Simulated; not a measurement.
# BiPd: a trial structure relaxed, part 2 of 2

Where does this trial cell of BiPd go when cell and atoms are let free?

DFT PBE, scalar-relativistic, plane waves, PAW.

**5. Full relaxation**

The end of the coarse run is made exact in the group found at a tolerance of 0.06 Å and reduced to its primitive cell.

The input, input.yaml:

```yaml
crystal:
  lattice:
    - [0.0, 3.1122749436, 3.1122749436]
    - [3.1122749436, 0.0, 3.1122749436]
    - [3.1122749436, 3.1122749436, 0.0]
  atoms:
    - { symbol: Bi, position: [0.75, 0.75, 0.75] }
    - { symbol: Pd, position: [0.0, 0.0, 0.0] }
basis:
  ecutwfc: 420
kpoints:
  mp_grid: { grid: [16, 16, 16] }
hamiltonian:
  xc: pbe
scf:
  occupations: { method: gaussian, width: 0.1 }
output:
  forces: true
  stress: true
  eigenvalues: true
  write_density: true
  write_potential: true
  elf: true
  volumetric_format: npy
relax:
  adjacent_minimum: "off"
  f_tol: 0.01
  max_steps: 80
  cell: { stress_tol: 0.05 }
```

Launch:

```bash
dft run input.yaml --threads 1 --pin off --max-ram 2560MiB --backend cpu --events-out ev --progress --plain --runs-dir out
```

Log, shortened:

```text
Warning: RAYON_NUM_THREADS=1 ignored (pool sized by the plan → 1); use --threads N
[...]
Pseudopotentials: kind: paw
Pseudopotential: Bi, paw, valence charge 15, recommended cutoff 420 eV (normal), Bi.paw
Pseudopotential: Pd, paw, valence charge 18, recommended cutoff 420 eV (normal), Pd.paw
Functional definition: PBE
[...]
Crystal: 2 atoms, lattice volume = 60.293 Å³
Basis set: ecut = 420 eV, 1243 PW (Γ), exchange–correlation on 60×60×60 points (8 copies of the dense FFT grid, shifted against one another)
Bands: 21, of which v1, the nominal top of the filled ones, is band 17 counted from 1 (16 counted from 0)
Symmetry: 24 space group operations
Space group: F-43m (ITA 216), of the structure as read, at distance tolerance 3.9e-5 Å
k-points: 145 of 4096 (time reversal used)
[...]
Entropy (-TS):   -0.009239 eV (-4.620 meV/atom)
Fermi energy:    9.679485 eV
[...]
--- Forces (eV/Å), atoms counted from 1 ---
  atom   1  Bi     0.00000000    -0.00000000    -0.00000000
  atom   2  Pd    -0.00000000     0.00000000     0.00000000
[...]
--- Stress (GPa, compression-positive) ---
       -0.018022      -0.000000       0.000000
       -0.000000      -0.018022      -0.000000
        0.000000      -0.000000      -0.018022
  P = ⅓ Tr σ = -0.0180 GPa (-0.180 kbar)
--- Band table (eV; the first three rows and the last of 145) ---
[... band rows left out ...]
[...]
--- Relaxed structure (1 steps of the walk, 1 accepted, 1 SCFs on fresh bases) ---
  F+E_penalty+E_count = -19369.14303932 eV   max|allowed force component| = 9.714e-17 eV/Å   (the final SCF, on the basis selected at the relaxed cell)
  cell:  # Å, volume = 60.2926 Å³
    - [0.0, 3.1122749436, 3.1122749436]
    - [3.1122749436, 0.0, 3.1122749436]
    - [3.1122749436, 3.1122749436, 0.0]
  atoms:
    - { symbol: Bi, position: [0.7500000000000001, 0.7500000000000001, 0.7500000000000001] }
    - { symbol: Pd, position: [0.0, 0.0, 0.0] }
```

Run time: 11 s. Hardware: 1 thread of AMD EPYC 9R45 (Zen 5), shared host; peak memory 0.56 GiB.

The steps of the relaxation:

| step | energy from step 1 (eV/cell) | largest force component (eV/Å) | pressure (GPa) | volume (Å³) |
| --- | --- | --- | --- | --- |
| 1 | 0.0000 | 0.0000 | -0.02 | 60.29 |
| 2 | 0.0000 | 0.0000 | -0.02 | 60.29 |

Step 1 is the start. Step 2 repeats the geometry before it on a plane-wave basis chosen anew for that cell, so its energy need not be comparable with the rows above.

Lengths and angles in the start's conventional setting:

|  | before | after | change |
| --- | --- | --- | --- |
| a (Å) | 6.225 | 6.225 | 0.0 % |
| b (Å) | 6.225 | 6.225 | 0.0 % |
| c (Å) | 6.225 | 6.225 | 0.0 % |
| volume (Å³/atom) | 30.15 | 30.15 | 0.0 % |
| shortest distance (Å) | 2.695 | 2.695 | 0.0 % |
| space group (0.01 Å) | F-43m | F-43m | same |

Forces and stress were held to the start's 24 operations: a distortion of lower symmetry was not tested.

Axes a, b and c in the maps are those of this run's conventional cell (a, b, c = 6.225, 6.225, 6.225 Å).

Density in a lattice plane of the grid's cell (edges 6.22 and 6.22 Å, at 0.000 of the third edge), which holds Pd.

Values in e/Å³, 12 rows by 12 columns:
```
 7.79  3.08  0.37  0.11  0.05  0.03  0.02  0.03  0.05  0.11  0.37  3.09
 0.62  0.37  0.18  0.11  0.08  0.05  0.04  0.05  0.08  0.11  0.18  0.37
 0.11  0.11  0.11  0.12  0.11  0.11  0.11  0.11  0.11  0.12  0.11  0.11
 0.04  0.05  0.08  0.11  0.18  0.37  0.62  0.37  0.18  0.11  0.08  0.05
 0.02  0.03  0.05  0.11  0.37  3.08  7.79  3.09  0.37  0.11  0.05  0.03
 0.02  0.02  0.04  0.11  0.62  7.79 13.93  7.79  0.62  0.11  0.04  0.02
 0.02  0.03  0.05  0.11  0.37  3.09  7.79  3.08  0.37  0.11  0.05  0.03
 0.04  0.05  0.08  0.11  0.18  0.37  0.62  0.37  0.18  0.11  0.08  0.05
 0.11  0.11  0.11  0.12  0.11  0.11  0.11  0.11  0.11  0.12  0.11  0.11
 0.62  0.37  0.18  0.11  0.08  0.05  0.04  0.05  0.08  0.11  0.18  0.37
 7.79  3.09  0.37  0.11  0.05  0.03  0.02  0.03  0.05  0.11  0.37  3.08
13.93  7.79  0.62  0.11  0.04  0.02  0.02  0.02  0.04  0.11  0.62  7.79
```
Columns run along the first of these edges and rows up along the second, over one cell in 12 and 12 even steps from the bottom left corner. Atoms in the plane (fractional): Pd at (0.00, 0.00), Pd at (0.50, 0.50).

ELF in the same plane.

Ten even steps from ' ' (0.02) to '@' (0.54):
```
##%%@@##==------....          ....------==##@@%%
@@@@%%++======--::....      ....::--======++%%@@
****============--::::......::::--============**
==========++++++==----::::::----==++++++========
----====++++++++++====------====++++++++++====--
::::----==++++++==================++++++==----::
....::::--============******============--::::..
    ....::--======++%%@@@@@@%%++======--::....  
      ....------==##@@%%##%%@@##==------....    
        ..::----++@@@@**--**@@@@++----::..      
      ....------==##@@%%##%%@@##==------....    
    ....::--======++%%@@@@@@%%++======--::....  
....::::--============******============--::::..
::::----==++++++==================++++++==----::
----====++++++++++====------====++++++++++====--
==========++++++==----::::::----==++++++========
****============--::::......::::--============**
@@@@%%++======--::....      ....::--======++%%@@
##%%@@##==------....          ....------==##@@%%
--**@@@@++----::..              ..::----++@@@@**
```
Columns run along the first of these edges and rows up along the second, over one cell in 24 and 20 even steps from the bottom left corner. Atoms in the plane (fractional): Pd at (0.00, 0.00), Pd at (0.50, 0.50).

Both are smooth fields of the valence electrons: close to the nuclei they are not physical.

**6. A further run, with the input changed**

The input, input.yaml:

```yaml
crystal:
  lattice:
    - [0.0, 3.1122749436, 3.1122749436]
    - [3.1122749436, 0.0, 3.1122749436]
    - [3.1122749436, 3.1122749436, 0.0]
  atoms:
    - { symbol: Bi, position: [0.75, 0.75, 0.75], spin: 2.0 }
    - { symbol: Pd, position: [0.0, 0.0, 0.0] }
basis:
  ecutwfc: 420
kpoints:
  mp_grid: { grid: [16, 16, 16] }
hamiltonian:
  xc: pbe
scf:
  occupations: { method: gaussian, width: 0.1 }
  max_iter: 80
output:
  forces: true
  eigenvalues: true
  stress: true
```

Launch:

```bash
dft run input.yaml --threads 1 --pin off --max-ram 2560MiB --backend cpu --events-out ev --progress --plain --runs-dir out
```

Log:

```text
Error: inconsistent input (magnetization.spin_polarized): false but per-atom `spin:`, `per_species`, `initial_magnetization`, `magnetic_field`, or `spin_locking` is set
```

Wall time 0.02 s (1 thread of AMD EPYC 9R45 (Zen 5), shared host); peak memory 0.042 GiB.

**7. What went wrong**

The run ended at the input check. The line that matters: «inconsistent input (magnetization.spin_polarized): false but per-atom `spin:`, `per_species`, `initial_magnetization`, `magnetic_field`, or `spin_locking` is set»

Moments need two spin channels, and the input asks for one.

The cure: switch spin polarisation on, or remove the moments.

**8. Summary of results**

This closing draws on all 2 parts. Changes of volume or cell count from the first structure of part 1.

| quantity | value |
| --- | --- |
| symmetry at the end (tolerance 0.05 Å) | space group F-43m (No. 216) |
| conventional cell | a = 6.225 Å, b = 6.225 Å, c = 6.225 Å, α = 90.00°, β = 90.00°, γ = 90.00° |
| volume | 30.15 Å³/atom |
| energy over the elements | +0.13 eV/atom |
| gap on the mesh | none (metal) |

The space group F-43m (No. 216) is kept, and the volume per atom grows by 8.8 % from the first guess. With a positive formation energy it can't be a ground state. No finished test with a distortion of lower symmetry is shown, so the end may be a saddle point. The runs treat Bi without spin-orbit coupling. Other magnetic orders were not searched.
